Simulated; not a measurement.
# CH₇OSi₂ radical: single points with varied inputs, part 2 of 2

Gaussian basis; the settings change from run to run. The steps go on from the part before.

## Step 8: B97/def2-SVPD

Set apart from the defaults: restricted open-shell orbitals, density fitting with cc-pVTZ-jkfit, relativity set to scalar.

Contents of in.yaml:

```yaml
crystal:
  periodic: [false, false, false]
  atoms:
    - {symbol: O, position_ang: [-1.178701, 2.196036, 0.423555]}
    - {symbol: Si, position_ang: [0.109372, 1.169849, 0.327437]}
    - {symbol: C, position_ang: [-0.340955, -0.508743, -0.353180]}
    - {symbol: Si, position_ang: [1.035658, -1.768623, -0.153704]}
    - {symbol: H, position_ang: [-1.551114, 2.526134, -0.394527]}
    - {symbol: H, position_ang: [0.599523, 1.036558, 1.720324]}
    - {symbol: H, position_ang: [1.179337, 1.746663, -0.534183]}
    - {symbol: H, position_ang: [-1.235920, -0.880712, 0.160444]}
    - {symbol: H, position_ang: [-0.578709, -0.420871, -1.418403]}
    - {symbol: H, position_ang: [0.845944, -2.962887, -1.023721]}
    - {symbol: H, position_ang: [1.181066, -2.190404, 1.266556]}
basis:
  gaussian: {orbitals: def2-SVPD, fitting: {mean_field: cc-pVTZ-jkfit}}
magnetization: {spin_polarized: false, initial_magnetization: 1}
hamiltonian: {xc: {name: B97}, pseudopotentials: {relativity: scalar}}
```

Command:

```bash
$ dft run in.yaml --threads 4 --pin off --events-out ev --progress --plain --max-ram 10444MiB
```

Standard output:

```text
Functional definition: B97
  name "B97"
  cite "Becke, J. Chem. Phys. 107, 8554 (1997) doi:10.1063/1.475007"
  parameter cx = 0.1943
  parameter cx0 = 0.8094
  parameter cx1 = 0.5073
  parameter cx2 = 0.7481
  parameter css0 = 0.1737
  parameter css1 = 2.3487
  parameter css2 = -2.4868
  parameter cos0 = 0.9454
  parameter cos1 = 0.7471
  parameter cos2 = -4.5961
  exchange = spin_sum(e_x_unif_s*poly(b97_u_x, cx0, cx1, cx2)) + cx*exact_x
  correlation = spin_sum(e_c_pw_same_spin*poly(b97_u_same, css0, css1, css2))
      + integral(e_c_pw_opposite_spin*poly(b97_u_opposite, cos0, cos1, cos2))
610 factors; integrals over basis functions are off by at most 1.4e-1 eV
mean field evaluation 1: about -18965.7356 eV, gradient 6.5e1 eV
mean field evaluation 2: about -18965.7367 eV, gradient 6.5e1 eV
mean field evaluation 4: about -18972.0130 eV, gradient 3.0e1 eV
mean field evaluation 8: about -18974.3185 eV, gradient 1.3e-1 eV
mean field evaluation 16: about -18974.3183 eV, gradient 5.5e-5 eV
mean field -18974.31826140 eV, -697.2933348515 hartree, gradient 5.5e-5 eV, S^2 0.750000; 0 other end points of the search recorded, 0 dependent functions left out
reference -18974.31829590 eV, -697.2933361196 hartree; 25, 24 occupied and 122, 123 virtual orbitals, 610 factors
Total energy: -18974.31829590 eV, -697.2933361196 hartree
Relativity: scalar
```

Run time: 5.5 s. Hardware: 4 threads of Arm Neoverse V1, shared host.

## Step 9: B97/aug-pcseg-2

This run has charge +1, multiplicity 1, a grid of angular degree 47.

in.yaml: that of step 8 with these lines changed.

```diff
@@ -15,4 +15,5 @@
 basis:
-  gaussian: {orbitals: def2-SVPD, fitting: {mean_field: cc-pVTZ-jkfit}}
-magnetization: {spin_polarized: false, initial_magnetization: 1}
-hamiltonian: {xc: {name: B97}, pseudopotentials: {relativity: scalar}}
+  gaussian: {orbitals: aug-pcseg-2, final_grid: {core_spheres: 20, valence_spheres: 16, degree: 47}}
+total_charge: 1
+hamiltonian: {xc: {name: B97}}
+output: {forces: true}
```

Launched as before.

Standard output:

```text
Functional definition: B97
  name "B97"
  cite "Becke, J. Chem. Phys. 107, 8554 (1997) doi:10.1063/1.475007"
  parameter cx = 0.1943
  parameter cx0 = 0.8094
  parameter cx1 = 0.5073
  parameter cx2 = 0.7481
  parameter css0 = 0.1737
  parameter css1 = 2.3487
  parameter css2 = -2.4868
  parameter cos0 = 0.9454
  parameter cos1 = 0.7471
  parameter cos2 = -4.5961
  exchange = spin_sum(e_x_unif_s*poly(b97_u_x, cx0, cx1, cx2)) + cx*exact_x
  correlation = spin_sum(e_c_pw_same_spin*poly(b97_u_same, css0, css1, css2))
      + integral(e_c_pw_opposite_spin*poly(b97_u_opposite, cos0, cos1, cos2))
1516 factors; their error is unknown
mean field evaluation 1: about -18923.8422 eV, gradient 1.0e2 eV
mean field evaluation 2: about -18720.7666 eV, gradient 2.2e2 eV
mean field evaluation 4: about -18942.8237 eV, gradient 2.1e1 eV
mean field evaluation 8: about -18944.3153 eV, gradient 1.3e-1 eV
mean field evaluation 16: about -18944.3684 eV, gradient 3.5e-4 eV
mean field -18944.36841934 eV, -696.1926984567 hartree, gradient 9.9e-6 eV, S^2 0.000000; 0 other end points of the search recorded, 0 dependent functions left out
the calculation of the forces begins
reference -18944.36845914 eV, -696.1926999193 hartree; 24, 24 occupied and 329, 329 virtual orbitals, 1516 factors
Total energy: -18944.36845914 eV, -696.1926999193 hartree
Atom 0 at    -1.178701     2.196036     0.423555 Å, force     0.326421    -0.621521    -0.136120 eV/Å
Atom 1 at     0.109372     1.169849     0.327437 Å, force    -0.152973     2.000860     0.677064 eV/Å
Atom 2 at    -0.340955    -0.508743    -0.353180 Å, force     1.492925    -0.277468    -1.080870 eV/Å
Atom 3 at     1.035658    -1.768623    -0.153704 Å, force    -3.721119    -0.981716     0.873592 eV/Å
Atom 4 at    -1.551114     2.526134    -0.394527 Å, force    -0.140423     0.194053    -0.041239 eV/Å
Atom 5 at     0.599523     1.036558     1.720324 Å, force    -0.004554    -0.237300    -0.114248 eV/Å
Atom 6 at     1.179337     1.746663    -0.534183 Å, force    -0.004080    -0.278738    -0.037451 eV/Å
Atom 7 at    -1.235920    -0.880712     0.160444 Å, force     0.173407    -0.488101     0.462282 eV/Å
Atom 8 at    -0.578709    -0.420871    -1.418403 Å, force     0.007896    -0.020372    -0.029827 eV/Å
Atom 9 at     0.845944    -2.962887    -1.023721 Å, force     1.045135     0.333358    -0.415241 eV/Å
Atom 10 at     1.181066    -2.190404     1.266556 Å, force     0.977367     0.376944    -0.157943 eV/Å
Dipole moment:     0.607731    -1.293410    -0.548082 e Å
```

Run time: 12 s. Hardware: 4 threads of Arm Neoverse V1, shared host; peak memory 1.4 GiB.

Largest force 3.946 eV/Å.

## Step 10: RPA/cc-pVTZ

Set apart from the defaults: atoms shaken by 0.03 Å, high accuracy.

Contents of in.yaml:

```yaml
crystal:
  periodic: [false, false, false]
  atoms:
    - {symbol: O, position_ang: [-1.170004, 2.195745, 0.485754]}
    - {symbol: Si, position_ang: [0.145248, 1.166209, 0.344833]}
    - {symbol: C, position_ang: [-0.350392, -0.529050, -0.385020]}
    - {symbol: Si, position_ang: [1.026360, -1.786471, -0.135505]}
    - {symbol: H, position_ang: [-1.519516, 2.526120, -0.365716]}
    - {symbol: H, position_ang: [0.570506, 1.059743, 1.698933]}
    - {symbol: H, position_ang: [1.170097, 1.702913, -0.499183]}
    - {symbol: H, position_ang: [-1.298212, -0.887020, 0.142522]}
    - {symbol: H, position_ang: [-0.587182, -0.427643, -1.406473]}
    - {symbol: H, position_ang: [0.837179, -2.925257, -1.024348]}
    - {symbol: H, position_ang: [1.107406, -2.183866, 1.232515]}
basis:
  gaussian: {orbitals: cc-pVTZ}
magnetization: {spin_polarized: true, initial_magnetization: 1}
hamiltonian: {xc: {name: PBE0}}
correlation: {method: rpa}
accuracy: high
```

Launched as before.

Standard output:

```text
Functional definition: PBE0
  name "PBE0"
  cite "Adamo & Barone, J. Chem. Phys. 110, 6158 (1999) doi:10.1063/1.478522"
  cite "Perdew, Burke & Ernzerhof, Phys. Rev. Lett. 77, 3865 (1996) doi:10.1103/PhysRevLett.77.3865"
  parent pbe
  parameter a = 0.25
  parameter kappa = 0.804
  parameter beta = 0.06672455060314922
  exchange = (1 - a)*pbe_x(kappa = kappa, mu = beta*pi^2/3) + a*exact_x
  correlation = pbe_c(beta = beta)
4053 factors; integrals over basis functions are off by at most 4.7e-9 eV
mean field evaluation 1: about -18936.2569 eV, gradient 4.7e1 eV
mean field evaluation 2: about -18936.3283 eV, gradient 4.7e1 eV
mean field evaluation 4: about -18944.4889 eV, gradient 7.6e0 eV
mean field evaluation 8: about -18944.7146 eV, gradient 4.6e-1 eV
mean field evaluation 16: about -18944.7161 eV, gradient 3.3e-4 eV
mean field -18944.71614560 eV, -696.2054771608 hartree, gradient 3.6e-8 eV, S^2 0.752671; 0 other end points of the search recorded, 0 dependent functions left out
12 core orbitals not correlated: weight in the atoms' cores, before any rotation towards them, 1.000 or more for the frozen orbitals, at most 0.000 for the correlated occupied ones
reference -18904.38066897 eV, -694.7231757352 hartree; 13, 12 occupied and 201, 202 virtual orbitals, 4053 factors
Total energy: -18932.47407566 eV, -695.7555893886 hartree
```

It took 30 s on 4 threads of Arm Neoverse V1, shared host; peak memory 1.8 GiB.

⟨S²⟩ 0.753.

## Step 11: The runs in one table

| level | charge | multiplicity | geometry | functions | energy (eV) | time |
| --- | --- | --- | --- | --- | --- | --- |
| wB97M-V/aug-cc-pVDZ | 0 | 2 | relaxed | 163 | -18950.682 | 13 s |
| PBEsol/x2c-TZVPPall | 0 | 2 | shaken, point charge | 244 | -18932.159 | 3.4 s |
| wB97X/aug-cc-pVDZ | 0 | 4 | relaxed | 163 | -18945.102 | 15 s |
| B2PLYP/def2-TZVPD | 0 | 2 | scaled | 226 | -18943.342 | 22 s |
| wB97M-V/ANO-RCC-VTZP | 0 | 2 | shaken | 226 | -18985.713 | 96 s |
| PBEsol/aug-pcseg-2 | -1 | 1 | shaken | 353 | -18899.588 | 7 s |
| B97/def2-SVPD | 0 | 2 | relaxed | 147 | -18974.318 | 5.5 s |
| B97/aug-pcseg-2 | 1 | 1 | relaxed | 353 | -18944.368 | 12 s |
| RPA/cc-pVTZ | 0 | 2 | shaken | 226 | -18932.474 | 30 s |

## Step 12: Outcome

This closing draws on all 2 parts.

| quantity | value |
| --- | --- |
| runs | 9 |
| quickest | PBEsol/x2c-TZVPPall, 3.4 s |
| slowest | wB97M-V/ANO-RCC-VTZP, 96 s |
| spread of total energies, same state and geometry | 23.6 eV |

In words: Run time spans a factor of 28, from PBEsol/x2c-TZVPPall to wB97M-V/ANO-RCC-VTZP. The jobs differ in tasks and options as well as level. The totals spread over 24 eV; they can't be compared across methods or bases. Some of these runs are scalar-relativistic and others not, which shifts the totals of all-electron atoms past neon by eV; core potentials, where a basis has them, take the core out of the total altogether. At the PBE0-D4/def2-TZVP geometry and in the same state, runs without warnings or point charges leave forces up to 1.32 eV/Å (wB97M-V/aug-cc-pVDZ), against 4.0 eV/Å where the atoms were moved.
